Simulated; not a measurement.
# C with one C vacancy: a line through a two-coordinate scan, part 2 of 2

How does the energy of C with one C vacancy (15 atoms in the cell) vary with shift of C12 across the path, along a normal, at path of C12 from its site (0) to the vacancy (1), 1.534 Å = 0.250?

DFT PBEsol, scalar-relativistic, plane waves, PAW.

### 5 Point (0.250, −0.250 Å)

A COD entry behind a cell of this session may itself be a prediction, so a difference from it is no test against experiment.

input.yaml

```yaml
crystal:
  lattice:
    - [2.4987060507, 0.0, -4.1605867522]
    - [2.4987060507, 0.0, 4.1605867522]
    - [-2.4987060508, -4.327885833, 0.0]
  atoms:
    - { symbol: C, position: [0.3019331363, 0.3647335303, 0.1666666667] }
    - { symbol: C, position: [0.8019331363, 0.8647335303, 0.6666666667] }
    - { symbol: C, position: [0.3019331363, 0.3647335303, 0.6666666667] }
    - { symbol: C, position: [0.8852664697, 0.4480668637, 0.3333333333] }
    - { symbol: C, position: [0.3852664697, 0.9480668637, 0.3333333333] }
    - { symbol: C, position: [0.8852664697, 0.4480668637, 0.8333333333] }
    - { symbol: C, position: [0.3852664697, 0.9480668637, 0.8333333333] }
    - { symbol: C, position: [0.6147335303, 0.0519331363, 0.1666666667] }
    - { symbol: C, position: [0.1147335303, 0.5519331363, 0.1666666667] }
    - { symbol: C, position: [0.6147335303, 0.0519331363, 0.6666666667] }
    - { symbol: C, position: [0.1147335303, 0.5519331363, 0.6666666667] }
    - { symbol: C, position: [0.6615956152, 0.6588999581, 0.2535770172] }
    - { symbol: C, position: [0.1980668637, 0.1352664697, 0.3333333333] }
    - { symbol: C, position: [0.6980668637, 0.6352664697, 0.8333333333] }
    - { symbol: C, position: [0.1980668637, 0.1352664697, 0.8333333333] }
basis:
  ecutwfc: 420
kpoints:
  mp_grid: { grid: [6, 6, 6] }
hamiltonian:
  xc: pbesol
  pseudopotentials: { kind: paw, paw: { folder: soft_1 } }
scf:
  occupations: { method: gaussian, width: 0.05 }
output:
  forces: true
  stress: true
  eigenvalues: true
  write_density: true
  write_potential: true
  elf: true
  volumetric_format: npy
```

Launch:

```bash
dft run input.yaml --threads 4 --pin off --max-ram 8192MiB --backend cpu --events-out ev --progress --plain --runs-dir out
```

What it wrote (excerpt; [...] marks lines left out):

```text
[...]
SCF converged after 9 iterations
Free energy (F): -3691.053778 eV
[...]
E sigma→0 (E₀):  -3691.052625 eV
Entropy (-TS):   -0.002307 eV (-0.154 meV/atom)
Fermi energy:    12.748261 eV
[...]
--- Forces (eV/Å), atoms counted from 1 ---
  atom   1  C     -0.81437809     2.26367467     1.92526717
  atom   2  C      0.61458557    -0.30907308     1.45235637
  atom   3  C     -0.70979783     0.16106702     0.36069799
[...]
  atom   5  C     -0.19782496     0.35808010     0.51105040
  atom   6  C      0.05183644    -0.32392723     0.54567638
  atom   7  C     -0.06426011    -0.30257963    -1.16994822
  atom   8  C     -0.50819619    -1.20484422     3.14089646
[...]
--- Stress (GPa, compression-positive) ---
      -11.324955     -11.546070     -11.541077
      -11.546070     -11.002619      -8.445474
      -11.541078      -8.445473      -2.910782
  P = ⅓ Tr σ = -8.4128 GPa (-84.128 kbar)
--- Band table (eV; the first three rows and the last of 112) ---
[...]
```

It took 15 s on 4 threads of Arm Neoverse V2, shared host; peak memory 0.59 GiB.

### 6 Point (0.250, −0.125 Å)

input.yaml, as its differences from that of step 5:

```diff
@@ -17,3 +17,3 @@
     - { symbol: C, position: [0.1147335303, 0.5519331363, 0.6666666667] }
-    - { symbol: C, position: [0.6615956152, 0.6588999581, 0.2535770172] }
+    - { symbol: C, position: [0.6928145235, 0.6757665965, 0.2726218419] }
     - { symbol: C, position: [0.1980668637, 0.1352664697, 0.3333333333] }
```

Launch:

```bash
dft run input.yaml --threads 4 --pin off --max-ram 8192MiB --backend cpu --events-out ev --progress --plain --runs-dir out
```

What it wrote (excerpt; [...] marks lines left out):

```text
[...]
SCF converged after 9 iterations
Free energy (F): -3691.468888 eV
[...]
E sigma→0 (E₀):  -3691.467925 eV
Entropy (-TS):   -0.001926 eV (-0.128 meV/atom)
Fermi energy:    12.771396 eV
[...]
--- Forces (eV/Å), atoms counted from 1 ---
  atom   1  C      0.28988908     1.77096298     1.55051872
  atom   2  C      0.96822642    -0.29307501     1.25089643
  atom   3  C     -0.63395200    -0.10120829     0.37792733
[...]
  atom   5  C     -0.13213974     0.38997716     0.25161083
  atom   6  C      0.04568612    -0.29057806     0.55947565
  atom   7  C     -0.06669818    -0.26480260    -1.20652512
  atom   8  C     -0.38330976    -1.12135769     3.36654443
[...]
--- Stress (GPa, compression-positive) ---
      -16.634076      -9.985534     -10.387538
       -9.985534     -10.474963      -7.279342
      -10.387539      -7.279340      -3.197336
  P = ⅓ Tr σ = -10.1021 GPa (-101.021 kbar)
--- Band table (eV; the first three rows and the last of 112) ---
[...]
```

Run time: 15 s. Hardware: 4 threads of Arm Neoverse V2, shared host; peak memory 0.6 GiB.

### 7 Grid point (0.250, 0.000 Å)

input.yaml, as its differences from that of step 6:

```diff
@@ -17,3 +17,3 @@
     - { symbol: C, position: [0.1147335303, 0.5519331363, 0.6666666667] }
-    - { symbol: C, position: [0.6928145235, 0.6757665965, 0.2726218419] }
+    - { symbol: C, position: [0.7240334318, 0.6926332348, 0.2916666667] }
     - { symbol: C, position: [0.1980668637, 0.1352664697, 0.3333333333] }
```

Launch:

```bash
dft run input.yaml --threads 4 --pin off --max-ram 8192MiB --backend cpu --events-out ev --progress --plain --runs-dir out
```

What it wrote (excerpt; [...] marks lines left out):

```text
Warning: <dir> the record states the generating functional pbe (its physics header spells it `PBE`), which answers neither for hamiltonian.xc's functional nor for the pbesol family's — results may be inconsistent (PPs are generated against a specific XC)
Warning: RAYON_NUM_THREADS=4 ignored (pool sized by the plan → 4); use --threads N
[...]
[... 3 set-up lines as earlier in the session ...]
[...]
Crystal: 15 atoms, lattice volume = 89.986 Å³
[...]
  atom   2  C      1.27886155    -0.42074609     1.02904671
  atom   3  C     -0.51417916    -0.36717068     0.38114039
  atom   4  C      1.05240753     1.41707832    -0.85714175
  atom   5  C     -0.01928605     0.39891099    -0.01127347
  atom   6  C      0.03840933    -0.26770362     0.57419821
  atom   7  C     -0.07023690    -0.24989161    -1.22493363
  atom   8  C     -0.23535056    -0.94720288     3.59285785
[...]
--- Stress (GPa, compression-positive) ---
      -20.465762      -8.883570      -9.291341
       -8.883570      -8.731014      -5.601394
       -9.291341      -5.601392      -2.773549
  P = ⅓ Tr σ = -10.6568 GPa (-106.568 kbar)
--- Band table (eV; the first three rows and the last of 112) ---
[...]
```

Run time: 14 s. Hardware: 4 threads of Arm Neoverse V2, shared host; peak memory 0.6 GiB.

### 8 The same system, input altered

input.yaml, as its differences from that of step 7:

```diff
@@ -28,11 +28,9 @@
   pseudopotentials: { kind: paw, paw: { folder: soft_1 } }
+  hubbard: { sites: [{ species: C, l: p, u_eff: 40.0 }] }
 scf:
   occupations: { method: gaussian, width: 0.05 }
+  max_iter: 80
 output:
   forces: true
+  eigenvalues: true
   stress: true
-  eigenvalues: true
-  write_density: true
-  write_potential: true
-  elf: true
-  volumetric_format: npy
```

Launch:

```bash
dft run input.yaml --threads 4 --pin off --max-ram 8192MiB --backend cpu --events-out ev --progress --plain --runs-dir out
```

What it wrote:

```text
Warning: <dir> the record states the generating functional pbe (its physics header spells it `PBE`), which answers neither for hamiltonian.xc's functional nor for the pbesol family's — results may be inconsistent (PPs are generated against a specific XC)
Warning: RAYON_NUM_THREADS=4 ignored (pool sized by the plan → 4); use --threads N
C: projections on atomic orbitals take those of the free atom [He] 2s2 2p2, of charge +0.00 (hamiltonian.pseudopotentials.projection_atoms); the dataset's partial waves leave at most 3.5e-9 of an orbital's norm unspanned inside its sphere
[... 6 set-up lines as earlier in the session ...]
Crystal: 15 atoms, lattice volume = 89.986 Å³
Basis set: ecut = 420 eV, 1751 PW (Γ), exchange–correlation on 72×72×72 points (8 copies of the dense FFT grid, shifted against one another)
Bands: 45, of which v1, the nominal top of the filled ones, is band 30 counted from 1 (29 counted from 0)
[... 2 set-up lines as earlier in the session ...]
k-points: 112 of 216 (time reversal used)
[... 7 set-up lines as earlier in the session ...]
SCF iter   1: F=—  HF=-3211.654672 eV  |F-HF|=—  |Δ(HF+E_count)|=         —  Δρ=1.35e-1  dr2=1.31e1  ethr=3.10e-3  ⟨swp⟩=6.4  Hψ=24176  notcnv=0  defer=353
preconditioner: auto → Kerker (q_TF=auto, 2.550 Å⁻¹)  [metal: Δε(μ)=0.039 eV  Ē_g=15.565 eV  σ=0.050 eV  W_gap=0.42  n_scr=18 (ndim 8)  ℏωp=30.3 eV  f_vac=0.000  D(μ)=0.79/eV (n_scr^D=0)]
SCF iter   2: F=—  HF=-3229.798767 eV  |F-HF|=—  |Δ(HF+E_count)|=    1.81e1  Δρ=7.91e-2  dr2=5.24e0  ethr=3.10e-3  ⟨swp⟩=3.1  Hψ=10493  notcnv=0  defer=1026
SCF iter   3: F=—  HF=-3245.393002 eV  |F-HF|=—  |Δ(HF+E_count)|=    1.56e1  Δρ=4.32e-2  dr2=2.32e0  ethr=3.10e-3  ⟨swp⟩=5.1  Hψ=15362  notcnv=0  defer=1038
SCF iter   4: F=—  HF=-3248.393705 eV  |F-HF|=—  |Δ(HF+E_count)|=    3.00e0  Δρ=4.81e-2  dr2=2.68e0  ethr=3.10e-3  ⟨swp⟩=3.4  Hψ=10451  notcnv=0  defer=1032
SCF iter   5: F=—  HF=-3250.595619 eV  |F-HF|=—  |Δ(HF+E_count)|=    2.20e0  Δρ=5.47e-2  dr2=3.37e0  ethr=3.10e-3  ⟨swp⟩=3.7  Hψ=9423  notcnv=0  defer=1023
SCF iter   6: F=—  HF=-3254.633641 eV  |F-HF|=—  |Δ(HF+E_count)|=    4.04e0  Δρ=6.01e-2  dr2=3.85e0  ethr=3.10e-3  ⟨swp⟩=4.2  Hψ=12133  notcnv=0  defer=1008
SCF iter   7: F=—  HF=-3258.528525 eV  |F-HF|=—  |Δ(HF+E_count)|=    3.89e0  Δρ=5.93e-2  dr2=3.50e0  ethr=3.10e-3  ⟨swp⟩=4.4  Hψ=12102  notcnv=0  defer=1011
SCF iter   8: F=—  HF=-3257.423102 eV  |F-HF|=—  |Δ(HF+E_count)|=    1.11e0  Δρ=5.15e-2  dr2=2.11e0  ethr=3.10e-3  ⟨swp⟩=5.0  Hψ=11580  notcnv=0  defer=1002
SCF iter   9: F=—  HF=-3252.454423 eV  |F-HF|=—  |Δ(HF+E_count)|=    4.97e0  Δρ=4.68e-2  dr2=1.87e0  ethr=3.10e-3  ⟨swp⟩=4.2  Hψ=11496  notcnv=0  defer=963
SCF iter  10: F=—  HF=-3254.441571 eV  |F-HF|=—  |Δ(HF+E_count)|=    1.99e0  Δρ=5.11e-2  dr2=2.12e0  ethr=3.10e-3  ⟨swp⟩=4.3  Hψ=9246  notcnv=0  defer=962
[... 12 lines left out ...]
SCF iter  23: F=—  HF=-3271.028768 eV  |F-HF|=—  |Δ(HF+E_count)|=    3.05e0  Δρ=5.14e-2  dr2=2.10e0  ethr=2.49e-3  ⟨swp⟩=6.0  Hψ=13923  notcnv=0  defer=942
SCF iter  24: F=—  HF=-3277.161721 eV  |F-HF|=—  |Δ(HF+E_count)|=    6.13e0  Δρ=4.53e-2  dr2=1.39e0  ethr=2.49e-3  ⟨swp⟩=7.6  Hψ=16919  notcnv=0  defer=945
SCF iter  25: F=—  HF=-3279.258106 eV  |F-HF|=—  |Δ(HF+E_count)|=    2.10e0  Δρ=4.77e-2  dr2=1.53e0  ethr=2.32e-3  ⟨swp⟩=7.4  Hψ=16870  notcnv=0  defer=983
SCF iter  26: F=—  HF=-3285.988595 eV  |F-HF|=—  |Δ(HF+E_count)|=    6.73e0  Δρ=4.28e-2  dr2=1.20e0  ethr=2.32e-3  ⟨swp⟩=7.2  Hψ=15405  notcnv=0  defer=960
SCF iter  27: F=—  HF=-3290.599085 eV  |F-HF|=—  |Δ(HF+E_count)|=    4.61e0  Δρ=3.44e-2  dr2=8.77e-1  ethr=2.00e-3  ⟨swp⟩=8.3  Hψ=16229  notcnv=0  defer=963
SCF iter  28: F=—  HF=-3294.720669 eV  |F-HF|=—  |Δ(HF+E_count)|=    4.12e0  Δρ=2.88e-2  dr2=6.40e-1  ethr=1.46e-3  ⟨swp⟩=8.7  Hψ=18658  notcnv=0  defer=983
SCF iter  29: F=—  HF=-3296.070615 eV  |F-HF|=—  |Δ(HF+E_count)|=    1.35e0  Δρ=2.53e-2  dr2=4.31e-1  ethr=1.07e-3  ⟨swp⟩=8.3  Hψ=16198  notcnv=0  defer=978
SCF iter  30: F=—  HF=-3296.463332 eV  |F-HF|=—  |Δ(HF+E_count)|=   3.93e-1  Δρ=2.58e-2  dr2=4.23e-1  ethr=7.19e-4  ⟨swp⟩=8.4  Hψ=17027  notcnv=0  defer=999
SCF iter  31: F=—  HF=-3298.649433 eV  |F-HF|=—  |Δ(HF+E_count)|=    2.19e0  Δρ=2.37e-2  dr2=5.04e-1  ethr=1.67e-6  ⟨swp⟩=21.0  Hψ=75720  notcnv=0
Mixer restart at iter 31: flushing history
iteration 31: the SCF's residuals had fallen too slowly under its mixing. It goes on by minimising its free energy, and can end on another state than longer mixing would; under `scf.algorithm: density_mixing` no SCF does so, but by `scf.convergence.dm_fallback`
```

It took 72 s on 4 threads of Arm Neoverse V2, shared host.

Convergence of the two runs. The quantity is the density residual dr2, in eV.

```
cycle  this run   step 7
    1      13.1     10.7
    4      2.68  0.00855
    6      3.85   5.1e-5
    9      1.87   4.7e-8
   12      1.73        -
   15      3.24        -
   17      3.12        -
   20      3.29        -
   23       2.1        -
   26       1.2        -
   28      0.64        -
   31     0.504        -
```

### 9 Diagnosis

The run was stopped at its time limit.

In the input, hamiltonian.hubbard.sites is [{species: C, l: p, u_eff: 40.0}]. The U is far outside the few eV that correlated shells need; it reshapes the shell's occupations.

The cure: delete hamiltonian.hubbard.sites.

### 10 Point (0.250, 0.125 Å)

input.yaml, as its differences from that of step 7:

```diff
@@ -17,3 +17,3 @@
     - { symbol: C, position: [0.1147335303, 0.5519331363, 0.6666666667] }
-    - { symbol: C, position: [0.7240334318, 0.6926332348, 0.2916666667] }
+    - { symbol: C, position: [0.7552523402, 0.7094998732, 0.3107114914] }
     - { symbol: C, position: [0.1980668637, 0.1352664697, 0.3333333333] }
```

Launch:

```bash
dft run input.yaml --threads 4 --pin off --max-ram 8192MiB --backend cpu --events-out ev --progress --plain --runs-dir out
```

What it wrote (excerpt; [...] marks lines left out):

```text
Warning: <dir> the record states the generating functional pbe (its physics header spells it `PBE`), which answers neither for hamiltonian.xc's functional nor for the pbesol family's — results may be inconsistent (PPs are generated against a specific XC)
Warning: RAYON_NUM_THREADS=4 ignored (pool sized by the plan → 4); use --threads N
[...]
[... 3 set-up lines as earlier in the session ...]
[...]
Crystal: 15 atoms, lattice volume = 89.986 Å³
[...]
  atom   2  C      1.52783365    -0.65374415     0.81910924
  atom   3  C     -0.33433730    -0.64314224     0.36839607
  atom   4  C      1.37818242     1.02865255    -0.89256028
  atom   5  C      0.14679081     0.40324298    -0.29171439
  atom   6  C      0.03054565    -0.24709697     0.59498040
  atom   7  C     -0.07218389    -0.25327864    -1.22928476
  atom   8  C     -0.15897456    -0.71183755     3.77537320
[...]
--- Stress (GPa, compression-positive) ---
      -23.189082      -8.599306      -8.564962
       -8.599305      -5.951145      -3.626813
       -8.564962      -3.626811      -1.853179
  P = ⅓ Tr σ = -10.3311 GPa (-103.311 kbar)
--- Band table (eV; the first three rows and the last of 112) ---
[...]
```

It took 15 s on 4 threads of Arm Neoverse V2, shared host; peak memory 0.61 GiB.

### 11 Grid point (0.250, 0.250 Å)

input.yaml, as its differences from that of step 10:

```diff
@@ -17,3 +17,3 @@
     - { symbol: C, position: [0.1147335303, 0.5519331363, 0.6666666667] }
-    - { symbol: C, position: [0.7552523402, 0.7094998732, 0.3107114914] }
+    - { symbol: C, position: [0.7864712485, 0.7263665115, 0.3297563161] }
     - { symbol: C, position: [0.1980668637, 0.1352664697, 0.3333333333] }
@@ -34,5 +34 @@
   eigenvalues: true
-  write_density: true
-  write_potential: true
-  elf: true
-  volumetric_format: npy
```

Launch:

```bash
dft run input.yaml --threads 4 --pin off --max-ram 8192MiB --backend cpu --events-out ev --progress --plain --runs-dir out
```

What it wrote (excerpt; [...] marks lines left out):

```text
[...]
SCF converged after 9 iterations
Free energy (F): -3691.071463 eV
[...]
E sigma→0 (E₀):  -3691.070006 eV
Entropy (-TS):   -0.002914 eV (-0.194 meV/atom)
Fermi energy:    12.694809 eV
[...]
--- Forces (eV/Å), atoms counted from 1 ---
  atom   1  C     -0.26489702     1.47370932     1.33705481
  atom   2  C      1.67508799    -0.93432164     0.65125997
  atom   3  C     -0.11219228    -0.91474875     0.35636811
[...]
  atom   5  C      0.36359639     0.39445901    -0.57109445
  atom   6  C      0.02286836    -0.23291484     0.62229373
  atom   7  C     -0.06884184    -0.29625082    -1.21239496
  atom   8  C     -0.07806896    -0.39515303     3.87161462
[...]
--- Stress (GPa, compression-positive) ---
      -25.171153      -9.046561      -8.197305
       -9.046561      -2.616284      -1.294656
       -8.197306      -1.294654      -0.351162
  P = ⅓ Tr σ = -9.3795 GPa (-93.795 kbar)
--- Band table (eV; the first three rows and the last of 112) ---
[...]
```

It took 11 s on 4 threads of Arm Neoverse V2, shared host; peak memory 0.58 GiB.

### 12 The run at (0.250, 0.375 Å)

input.yaml, as its differences from that of step 11:

```diff
@@ -17,3 +17,3 @@
     - { symbol: C, position: [0.1147335303, 0.5519331363, 0.6666666667] }
-    - { symbol: C, position: [0.7864712485, 0.7263665115, 0.3297563161] }
+    - { symbol: C, position: [0.8176901568, 0.7432331499, 0.3488011409] }
     - { symbol: C, position: [0.1980668637, 0.1352664697, 0.3333333333] }
@@ -34 +34,5 @@
   eigenvalues: true
+  write_density: true
+  write_potential: true
+  elf: true
+  volumetric_format: npy
```

Launch:

```bash
dft run input.yaml --threads 4 --pin off --max-ram 8192MiB --backend cpu --events-out ev --progress --plain --runs-dir out
```

What it wrote (excerpt; [...] marks lines left out):

```text
Warning: <dir> the record states the generating functional pbe (its physics header spells it `PBE`), which answers neither for hamiltonian.xc's functional nor for the pbesol family's — results may be inconsistent (PPs are generated against a specific XC)
Warning: RAYON_NUM_THREADS=4 ignored (pool sized by the plan → 4); use --threads N
[...]
[... 3 set-up lines as earlier in the session ...]
[...]
Crystal: 15 atoms, lattice volume = 89.986 Å³
[...]
  atom   2  C      1.70758394    -1.19149268     0.53606822
  atom   3  C      0.19106814    -1.18293627     0.30937840
  atom   4  C      1.93377060     0.26851787    -1.15856106
  atom   5  C      0.56980608     0.39300093    -0.90085442
  atom   6  C      0.01327667    -0.24189547     0.63836544
  atom   7  C     -0.05673797    -0.36836397    -1.19719040
  atom   8  C      0.01474498    -0.00452291     3.89918191
[...]
--- Stress (GPa, compression-positive) ---
      -25.866862     -10.332911      -7.613241
      -10.332910       0.988292       1.110915
       -7.613241       1.110916       1.152297
  P = ⅓ Tr σ = -7.9088 GPa (-79.088 kbar)
--- Band table (eV; the first three rows and the last of 112) ---
[...]
```

Run time: 15 s. Hardware: 4 threads of Arm Neoverse V2, shared host; peak memory 0.6 GiB.

### 13 Point (0.250, 0.500 Å)

input.yaml, as its differences from that of step 12:

```diff
@@ -17,3 +17,3 @@
     - { symbol: C, position: [0.1147335303, 0.5519331363, 0.6666666667] }
-    - { symbol: C, position: [0.8176901568, 0.7432331499, 0.3488011409] }
+    - { symbol: C, position: [0.8489090651, 0.7600997883, 0.3678459656] }
     - { symbol: C, position: [0.1980668637, 0.1352664697, 0.3333333333] }
@@ -34,5 +34 @@
   eigenvalues: true
-  write_density: true
-  write_potential: true
-  elf: true
-  volumetric_format: npy
```

Launch:

```bash
dft run input.yaml --threads 4 --pin off --max-ram 8192MiB --backend cpu --events-out ev --progress --plain --runs-dir out
```

What it wrote (excerpt; [...] marks lines left out):

```text
[...]
SCF converged after 8 iterations
Free energy (F): -3689.911467 eV
[...]
E sigma→0 (E₀):  -3689.909957 eV
Entropy (-TS):   -0.003021 eV (-0.201 meV/atom)
Fermi energy:    12.648800 eV
[...]
--- Forces (eV/Å), atoms counted from 1 ---
  atom   1  C     -1.71303147     1.67326432     1.55766585
  atom   2  C      1.60634035    -1.34066318     0.46354570
  atom   3  C      0.51020185    -1.42682592     0.30796652
[...]
  atom   5  C      0.79914516     0.40056769    -1.20259506
  atom   6  C      0.00043661    -0.24532015     0.66810071
  atom   7  C     -0.04535688    -0.46558144    -1.22201361
  atom   8  C      0.01714050     0.26498813     3.84622902
[...]
--- Stress (GPa, compression-positive) ---
      -25.034639     -11.731222      -7.771395
      -11.731220       4.071237       2.789870
       -7.771395       2.789872       2.744541
  P = ⅓ Tr σ = -6.0730 GPa (-60.730 kbar)
--- Band table (eV; the first three rows and the last of 112) ---
[...]
```

Wall time 10 s (4 threads of Arm Neoverse V2, shared host); peak memory 0.59 GiB.

### 14 What came out

What follows sums up all 2 parts.

```
shift of C12 across the path, along a normal (Å)  step  energy (eV)  slope (eV per Å)  pressure (GPa)  largest force on an atom (eV/Å)
                                          −0.500     3         2.68             −13.0            −0.5                             13.1
                                          −0.375     4         1.34              −8.5            −5.3                              8.8
                                          −0.250     5         0.51              −4.8            −8.4                              6.3
                                          −0.125     6         0.10              −1.9           −10.1                              5.4
                                           0.000     7         0.00               0.3           −10.7                              5.4
                                           0.125    10         0.15               2.0           −10.3                              5.6
                                           0.250    11         0.49               3.4            −9.4                              5.8
                                           0.375    12         1.00               4.6            −7.9                              6.1
                                           0.500    13         1.65               5.8            −6.1                              6.6
```

Energies count from the lowest point of the line. Slopes come from the forces (and the stress, where the cell changes), not from differences of energies.

```
                                                                              run                     outcome
step 8, run with hubbard.sites [{species: C, l: p, u_eff: 40.0}] (against step 7)  out of time, 31 SCF cycles
```

The lowest point of the line is at 0.000 Å. Energies and slopes round the minimum, fitted together, put the minimum at −0.0181 Å, with a curvature of about 16 eV per Å². The highest point computed, at −0.500 Å, lies 2.68 eV above the lowest. This is one cut through a surface in two coordinates; the map's lowest point lies off it.
